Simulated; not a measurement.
# C₂H₇OSi radical: Born-Oppenheimer dynamics

What does C₂H₇OSi radical do in its first 25 fs at constant energy, with the temperature set to 500 K?

Program: an electronic-structure code, Gaussian basis. Level of theory: r2SCAN/def2-SVP with rVV10 dispersion. These are calculated values, not measurements.

## Step 1: The geometry

The geometry comes from an earlier relaxation with PBE0-D4 in a triple-zeta def2 set; it is a stationary point, not always the lowest conformer.

11 atoms, charge 0, spin multiplicity 2.

Atoms are counted from 1 here; the program's logs count them from 0.

Bond lengths: C1–C2 1.472 Å, C1–H5 1.082 Å, C1–H6 1.082 Å, C2–Si3 1.890 Å, C2–H7 1.096 Å, C2–H8 1.095 Å, Si3–O4 1.648 Å, Si3–H9 1.485 Å, Si3–H10 1.490 Å, O4–H11 0.959 Å. Angles: C2–C1–H5 121.0°, C2–C1–H6 120.9°, H5–C1–H6 117.9°, C1–C2–Si3 109.2°, C1–C2–H7 112.3°, C1–C2–H8 112.2°, Si3–C2–H7 107.0°, Si3–C2–H8 107.7°, H7–C2–H8 108.1°, C2–Si3–O4 111.4°, C2–Si3–H9 111.4°, C2–Si3–H10 107.7°, O4–Si3–H9 105.2°, O4–Si3–H10 111.2°, H9–Si3–H10 110.0°, Si3–O4–H11 116.5°.

## Step 2: The run

Input file in.yaml:

```yaml
crystal:
  periodic: [false, false, false]
  atoms:
    - {symbol: C, position_ang: [-1.210004, 0.894774, -0.389003]}
    - {symbol: C, position_ang: [0.256964, 0.915873, -0.272182]}
    - {symbol: Si, position_ang: [0.836578, -0.682345, 0.553620]}
    - {symbol: O, position_ang: [0.339903, -2.009074, -0.289005]}
    - {symbol: H, position_ang: [-1.692781, 0.489407, -1.268800]}
    - {symbol: H, position_ang: [-1.838617, 1.198563, 0.438135]}
    - {symbol: H, position_ang: [0.613605, 1.745737, 0.349408]}
    - {symbol: H, position_ang: [0.749398, 0.984368, -1.247330]}
    - {symbol: H, position_ang: [2.318635, -0.771119, 0.581995]}
    - {symbol: H, position_ang: [0.298523, -0.694995, 1.943150]}
    - {symbol: H, position_ang: [-0.606902, -2.128087, -0.379190]}
basis:
  gaussian: {orbitals: def2-SVP}
magnetization: {spin_polarized: true, initial_magnetization: 1}
hamiltonian: {xc: {name: r2SCAN}, dispersion: rvv10}
md: {timestep: 0.5 fs, n_steps: 50, ensemble: nve, temperature: 500, initial_velocities: maxwell_boltzmann, seed: 227}
```

Launch:

```sh
> dft run in.yaml --threads 4 --pin off --events-out ev --progress --plain --max-ram 10444MiB
```

Log:

```text
Functional definition: r2SCAN+rVV10
  name "r2SCAN+rVV10"
  cite "Furness, Kaplan, Ning, Perdew & Sun, J. Phys. Chem. Lett. 11, 8208 (2020) doi:10.1021/acs.jpclett.0c02405"
  cite "Furness, Kaplan, Ning, Perdew & Sun, J. Phys. Chem. Lett. 11, 9248 (2020) doi:10.1021/acs.jpclett.0c03077"
  cite "Vydrov & Van Voorhis, J. Chem. Phys. 133, 244103 (2010) doi:10.1063/1.3521275"
  cite "Sabatini, Gorni & de Gironcoli, Phys. Rev. B 87, 041108(R) (2013) doi:10.1103/PhysRevB.87.041108"
  cite "Ning et al., Phys. Rev. B 106, 075422 (2022) doi:10.1103/PhysRevB.106.075422"
  parent "r2scan"
  parameter k0 = 0.174
  parameter k1 = 0.065
  parameter a1 = 4.9479
  exchange = r2scan_x(k0 = k0, k1 = k1, a1 = a1)
  correlation = r2scan_c + rvv10(11.95, 0.0093)
1061 factors; their error is unknown
mean field evaluation 1: about -12092.7832 eV, gradient 4.6e1 eV
mean field evaluation 2: about -12079.7598 eV, gradient 7.2e1 eV
mean field evaluation 4: about -12101.7830 eV, gradient 4.2e0 eV
mean field evaluation 8: about -12101.8647 eV, gradient 5.1e-2 eV
mean field evaluation 16: about -12101.8053 eV, gradient 1.7e-4 eV
mean field -12101.80531270 eV, -444.7331423435 hartree, gradient 2.5e-5 eV, S^2 0.756322; 0 other end points of the search recorded, 0 dependent functions left out
the calculation of the forces begins
reference -12101.80532377 eV, -444.7331427501 hartree; 21, 20 occupied and 74, 75 virtual orbitals, 1061 factors
md step     0: t =     0.00 fs  T =   500.0 K  F+E_penalty+E_count = -12101.80531270 eV  E_kin = 0.581670 eV  conserved = -12101.22364271 eV  (31 SCF iters)
these checks for a lower state are left out or cut short: starts, cluster_reference, orbital_swaps, neighbouring_geometries, increment
1061 factors; their error is unknown
mean field -12101.80595287 eV, -444.7331658693 hartree, gradient 1.5e-5 eV, S^2 0.756338; 0 other end points of the search recorded, 0 dependent functions left out
the calculation of the forces begins
reference -12101.80596396 eV, -444.7331662768 hartree; 21, 20 occupied and 74, 75 virtual orbitals, 1061 factors
md step     1: t =     0.50 fs  T =   500.7 K  F+E_penalty+E_count = -12101.80595287 eV  E_kin = 0.582455 eV  conserved = -12101.22349812 eV  (34 SCF iters)
these checks for a lower state are left out or cut short: starts, cluster_reference, orbital_swaps, neighbouring_geometries, increment
1061 factors; their error is unknown
mean field evaluation 32: about -12101.7856 eV, gradient 1.6e-5 eV
mean field -12101.78558920 eV, -444.7324175181 hartree, gradient 1.6e-5 eV, S^2 0.756369; 0 other end points of the search recorded, 0 dependent functions left out
the calculation of the forces begins
reference -12101.78560031 eV, -444.7324179265 hartree; 21, 20 occupied and 74, 75 virtual orbitals, 1061 factors
md step     2: t =     1.00 fs  T =   483.6 K  F+E_penalty+E_count = -12101.78558920 eV  E_kin = 0.562569 eV  conserved = -12101.22301981 eV  (34 SCF iters)
[... from here on, the SCF cycles and remarks between the steps are left out ...]
md step     3: t =     1.50 fs  T =   454.7 K  F+E_penalty+E_count = -12101.75137182 eV  E_kin = 0.528935 eV  conserved = -12101.22243695 eV  (34 SCF iters)
md step     4: t =     2.00 fs  T =   421.5 K  F+E_penalty+E_count = -12101.71225921 eV  E_kin = 0.490303 eV  conserved = -12101.22195586 eV  (35 SCF iters)
md step     5: t =     2.50 fs  T =   390.3 K  F+E_penalty+E_count = -12101.67576162 eV  E_kin = 0.454064 eV  conserved = -12101.22169724 eV  (35 SCF iters)
md step     6: t =     3.00 fs  T =   364.7 K  F+E_penalty+E_count = -12101.64598119 eV  E_kin = 0.424297 eV  conserved = -12101.22168403 eV  (35 SCF iters)
md step     7: t =     3.50 fs  T =   345.0 K  F+E_penalty+E_count = -12101.62317486 eV  E_kin = 0.401311 eV  conserved = -12101.22186359 eV  (35 SCF iters)
md step     8: t =     4.00 fs  T =   328.7 K  F+E_penalty+E_count = -12101.60455990 eV  E_kin = 0.382427 eV  conserved = -12101.22213309 eV  (35 SCF iters)
md step     9: t =     4.50 fs  T =   312.6 K  F+E_penalty+E_count = -12101.58598157 eV  E_kin = 0.363625 eV  conserved = -12101.22235650 eV  (35 SCF iters)
md step    10: t =     5.00 fs  T =   293.7 K  F+E_penalty+E_count = -12101.56409517 eV  E_kin = 0.341699 eV  conserved = -12101.22239657 eV  (35 SCF iters)
md step    11: t =     5.50 fs  T =   271.9 K  F+E_penalty+E_count = -12101.53848065 eV  E_kin = 0.316296 eV  conserved = -12101.22218468 eV  (35 SCF iters)
md step    12: t =     6.00 fs  T =   250.0 K  F+E_penalty+E_count = -12101.51258498 eV  E_kin = 0.290778 eV  conserved = -12101.22180710 eV  (35 SCF iters)
md step    13: t =     6.50 fs  T =   232.8 K  F+E_penalty+E_count = -12101.49228048 eV  E_kin = 0.270774 eV  conserved = -12101.22150600 eV  (35 SCF iters)
md step    14: t =     7.00 fs  T =   224.1 K  F+E_penalty+E_count = -12101.48217622 eV  E_kin = 0.260658 eV  conserved = -12101.22151872 eV  (36 SCF iters)
md step    15: t =     7.50 fs  T =   223.7 K  F+E_penalty+E_count = -12101.48211377 eV  E_kin = 0.260245 eV  conserved = -12101.22186830 eV  (35 SCF iters)
md step    16: t =     8.00 fs  T =   227.4 K  F+E_penalty+E_count = -12101.48682802 eV  E_kin = 0.264488 eV  conserved = -12101.22234024 eV  (36 SCF iters)
md step    17: t =     8.50 fs  T =   229.0 K  F+E_penalty+E_count = -12101.48909120 eV  E_kin = 0.266416 eV  conserved = -12101.22267504 eV  (33 SCF iters)
md step    18: t =     9.00 fs  T =   224.3 K  F+E_penalty+E_count = -12101.48364895 eV  E_kin = 0.260905 eV  conserved = -12101.22274370 eV  (35 SCF iters)
md step    19: t =     9.50 fs  T =   212.1 K  F+E_penalty+E_count = -12101.46932950 eV  E_kin = 0.246766 eV  conserved = -12101.22256380 eV  (35 SCF iters)
md step    20: t =    10.00 fs  T =   194.9 K  F+E_penalty+E_count = -12101.44891295 eV  E_kin = 0.226690 eV  conserved = -12101.22222304 eV  (35 SCF iters)
md step    21: t =    10.50 fs  T =   177.1 K  F+E_penalty+E_count = -12101.42779985 eV  E_kin = 0.205978 eV  conserved = -12101.22182175 eV  (35 SCF iters)
md step    22: t =    11.00 fs  T =   164.1 K  F+E_penalty+E_count = -12101.41236070 eV  E_kin = 0.190894 eV  conserved = -12101.22146636 eV  (35 SCF iters)
md step    23: t =    11.50 fs  T =   160.7 K  F+E_penalty+E_count = -12101.40817929 eV  E_kin = 0.186909 eV  conserved = -12101.22127011 eV  (36 SCF iters)
md step    24: t =    12.00 fs  T =   169.3 K  F+E_penalty+E_count = -12101.41826787 eV  E_kin = 0.196944 eV  conserved = -12101.22132391 eV  (35 SCF iters)
md step    25: t =    12.50 fs  T =   189.2 K  F+E_penalty+E_count = -12101.44171727 eV  E_kin = 0.220075 eV  conserved = -12101.22164248 eV  (36 SCF iters)
md step    26: t =    13.00 fs  T =   216.1 K  F+E_penalty+E_count = -12101.47357599 eV  E_kin = 0.251454 eV  conserved = -12101.22212233 eV  (35 SCF iters)
md step    27: t =    13.50 fs  T =   244.1 K  F+E_penalty+E_count = -12101.50652360 eV  E_kin = 0.283964 eV  conserved = -12101.22255997 eV  (35 SCF iters)
md step    28: t =    14.00 fs  T =   267.5 K  F+E_penalty+E_count = -12101.53398097 eV  E_kin = 0.311229 eV  conserved = -12101.22275238 eV  (34 SCF iters)
md step    29: t =    14.50 fs  T =   284.1 K  F+E_penalty+E_count = -12101.55310275 eV  E_kin = 0.330462 eV  conserved = -12101.22264031 eV  (35 SCF iters)
md step    30: t =    15.00 fs  T =   295.0 K  F+E_penalty+E_count = -12101.56554515 eV  E_kin = 0.343161 eV  conserved = -12101.22238385 eV  (36 SCF iters)
md step    31: t =    15.50 fs  T =   303.2 K  F+E_penalty+E_count = -12101.57502795 eV  E_kin = 0.352777 eV  conserved = -12101.22225078 eV  (35 SCF iters)
md step    32: t =    16.00 fs  T =   310.3 K  F+E_penalty+E_count = -12101.58340447 eV  E_kin = 0.361026 eV  conserved = -12101.22237821 eV  (35 SCF iters)
md step    33: t =    16.50 fs  T =   314.6 K  F+E_penalty+E_count = -12101.58868091 eV  E_kin = 0.366034 eV  conserved = -12101.22264690 eV  (35 SCF iters)
md step    34: t =    17.00 fs  T =   312.8 K  F+E_penalty+E_count = -12101.58673227 eV  E_kin = 0.363919 eV  conserved = -12101.22281336 eV  (34 SCF iters)
md step    35: t =    17.50 fs  T =   302.7 K  F+E_penalty+E_count = -12101.57489876 eV  E_kin = 0.352172 eV  conserved = -12101.22272702 eV  (35 SCF iters)
md step    36: t =    18.00 fs  T =   285.3 K  F+E_penalty+E_count = -12101.55434291 eV  E_kin = 0.331933 eV  conserved = -12101.22240987 eV  (33 SCF iters)
md step    37: t =    18.50 fs  T =   264.6 K  F+E_penalty+E_count = -12101.52982156 eV  E_kin = 0.307821 eV  conserved = -12101.22200040 eV  (34 SCF iters)
md step    38: t =    19.00 fs  T =   245.8 K  F+E_penalty+E_count = -12101.50763021 eV  E_kin = 0.285975 eV  conserved = -12101.22165496 eV  (35 SCF iters)
md step    39: t =    19.50 fs  T =   233.5 K  F+E_penalty+E_count = -12101.49317374 eV  E_kin = 0.271691 eV  conserved = -12101.22148318 eV  (35 SCF iters)
md step    40: t =    20.00 fs  T =   230.1 K  F+E_penalty+E_count = -12101.48919928 eV  E_kin = 0.267674 eV  conserved = -12101.22152532 eV  (35 SCF iters)
md step    41: t =    20.50 fs  T =   235.0 K  F+E_penalty+E_count = -12101.49512143 eV  E_kin = 0.273369 eV  conserved = -12101.22175239 eV  (35 SCF iters)
md step    42: t =    21.00 fs  T =   245.3 K  F+E_penalty+E_count = -12101.50745618 eV  E_kin = 0.285374 eV  conserved = -12101.22208264 eV  (35 SCF iters)
md step    43: t =    21.50 fs  T =   256.8 K  F+E_penalty+E_count = -12101.52111741 eV  E_kin = 0.298712 eV  conserved = -12101.22240497 eV  (35 SCF iters)
md step    44: t =    22.00 fs  T =   265.3 K  F+E_penalty+E_count = -12101.53120417 eV  E_kin = 0.308601 eV  conserved = -12101.22260271 eV  (34 SCF iters)
md step    45: t =    22.50 fs  T =   268.4 K  F+E_penalty+E_count = -12101.53484648 eV  E_kin = 0.312256 eV  conserved = -12101.22259089 eV  (34 SCF iters)
md step    46: t =    23.00 fs  T =   266.6 K  F+E_penalty+E_count = -12101.53247826 eV  E_kin = 0.310104 eV  conserved = -12101.22237427 eV  (34 SCF iters)
md step    47: t =    23.50 fs  T =   262.6 K  F+E_penalty+E_count = -12101.52763073 eV  E_kin = 0.305535 eV  conserved = -12101.22209619 eV  (35 SCF iters)
md step    48: t =    24.00 fs  T =   260.2 K  F+E_penalty+E_count = -12101.52465115 eV  E_kin = 0.302670 eV  conserved = -12101.22198164 eV  (35 SCF iters)
md step    49: t =    24.50 fs  T =   260.6 K  F+E_penalty+E_count = -12101.52535906 eV  E_kin = 0.303214 eV  conserved = -12101.22214487 eV  (35 SCF iters)
these checks for a lower state are left out or cut short: starts, cluster_reference, orbital_swaps, neighbouring_geometries, increment
1061 factors; their error is unknown
mean field -12101.52738063 eV, -444.7229285283 hartree, gradient 1.5e-5 eV, S^2 0.756232; 0 other end points of the search recorded, 0 dependent functions left out
the calculation of the forces begins
reference -12101.52739164 eV, -444.7229289327 hartree; 21, 20 occupied and 74, 75 virtual orbitals, 1061 factors
1061 factors; their error is unknown
mean field evaluation 416: about -12101.5814 eV, gradient 1.4e-1 eV
mean field -12101.52738063 eV, -444.7229285283 hartree, gradient 1.7e-5 eV, S^2 0.756232; 1 other end points of the search recorded, 0 dependent functions left out
the calculation of the forces begins
reference -12101.52739164 eV, -444.7229289327 hartree; 21, 20 occupied and 74, 75 virtual orbitals, 1061 factors
md step    50: t =    25.00 fs  T =   262.1 K  F+E_penalty+E_count = -12101.52738063 eV  E_kin = 0.304921 eV  conserved = -12101.22245995 eV  (32 SCF iters)
Total energy: -12101.52739164 eV, -444.7229289327 hartree
Atom 0 at    -1.178913     0.830729    -0.394309 Å, force    -1.890960    -0.373586     0.422314 eV/Å
Atom 1 at     0.251255     0.881593    -0.306926 Å, force     1.474254    -0.128724    -1.550853 eV/Å
Atom 2 at     0.853691    -0.690891     0.608748 Å, force     0.371769     1.070685    -0.255786 eV/Å
Atom 3 at     0.288557    -1.912871    -0.340713 Å, force     1.200851    -0.783647     0.286685 eV/Å
Atom 4 at    -1.727440     0.287639    -1.177102 Å, force     0.141335     0.119684     0.022010 eV/Å
Atom 5 at    -1.732481     1.042107     0.524159 Å, force    -0.357593     0.145717    -0.020659 eV/Å
Atom 6 at     0.562923     1.871848     0.050040 Å, force     0.420251     0.008597     0.429988 eV/Å
Atom 7 at     0.641859     0.783354    -1.367830 Å, force     0.157515     0.047327     0.869865 eV/Å
Atom 8 at     2.311323    -0.784561     0.756280 Å, force     0.490302    -0.148865    -0.359153 eV/Å
Atom 9 at     0.426218    -0.697682     2.003118 Å, force    -0.647272    -0.037550     0.596022 eV/Å
Atom 10 at    -0.604830    -1.796074    -0.609330 Å, force    -1.360453     0.080362    -0.440434 eV/Å
Dipole moment:    -0.215704     0.162941    -0.055523 e Å
```

Run time: 3.3 min. Hardware: 4 threads of Arm Neoverse V1, shared host.

## Step 3: Frames and traces

Every 4 steps, with energies from the start:

```
time (fs)  T (K)  potential (meV)  conserved (meV)  Si3–H10 (Å)
      0.0    500              0.0             0.00        1.490
      2.0    421             93.1             1.69        1.548
      4.0    329            200.8             1.51        1.577
      6.0    250            292.7             1.84        1.563
      8.0    227            318.5             1.30        1.511
     10.0    195            356.4             1.42        1.451
     12.0    169            387.0             2.32        1.424
     14.0    268            271.3             0.89        1.452
     16.0    310            221.9             1.26        1.512
     18.0    285            251.0             1.23        1.564
     20.0    230            316.1             2.12        1.578
     22.0    265            274.1             1.04        1.547
     24.0    260            280.7             1.66        1.488
```

Positions (Å) and forces (eV/Å) at 25.0 fs:

```xyz
11

C    -1.179    0.831   -0.394   -1.891   -0.374    0.422
C     0.251    0.882   -0.307    1.474   -0.129   -1.551
Si    0.854   -0.691    0.609    0.372    1.071   -0.256
O     0.289   -1.913   -0.341    1.201   -0.784    0.287
H    -1.727    0.288   -1.177    0.141    0.120    0.022
H    -1.732    1.042    0.524   -0.358    0.146   -0.021
H     0.563    1.872    0.050    0.420    0.009    0.430
H     0.642    0.783   -1.368    0.158    0.047    0.870
H     2.311   -0.785    0.756    0.490   -0.149   -0.359
H     0.426   -0.698    2.003   -0.647   -0.038    0.596
H    -0.605   -1.796   -0.609   -1.360    0.080   -0.440
```

## Step 4: Summary of results

| quantity | value |
| --- | --- |
| length | 50 steps of 0.5 fs |
| temperature, first and last frame | 500, 262 K |
| temperature, second half | mean 265 K, from 189 to 315 K |
| swing of the potential | 398 meV |
| largest change of the conserved energy | 2.37 meV |
| range of Si3–H10 | 1.424 to 1.578 Å |

The conserved energy moves by 2.37 meV, 0.6 % of the potential's swing, so the step is short enough for this stretch. Si3–H10 swings most, by 0.15 Å; no bond breaks. A run of 25 fs gives no averages.
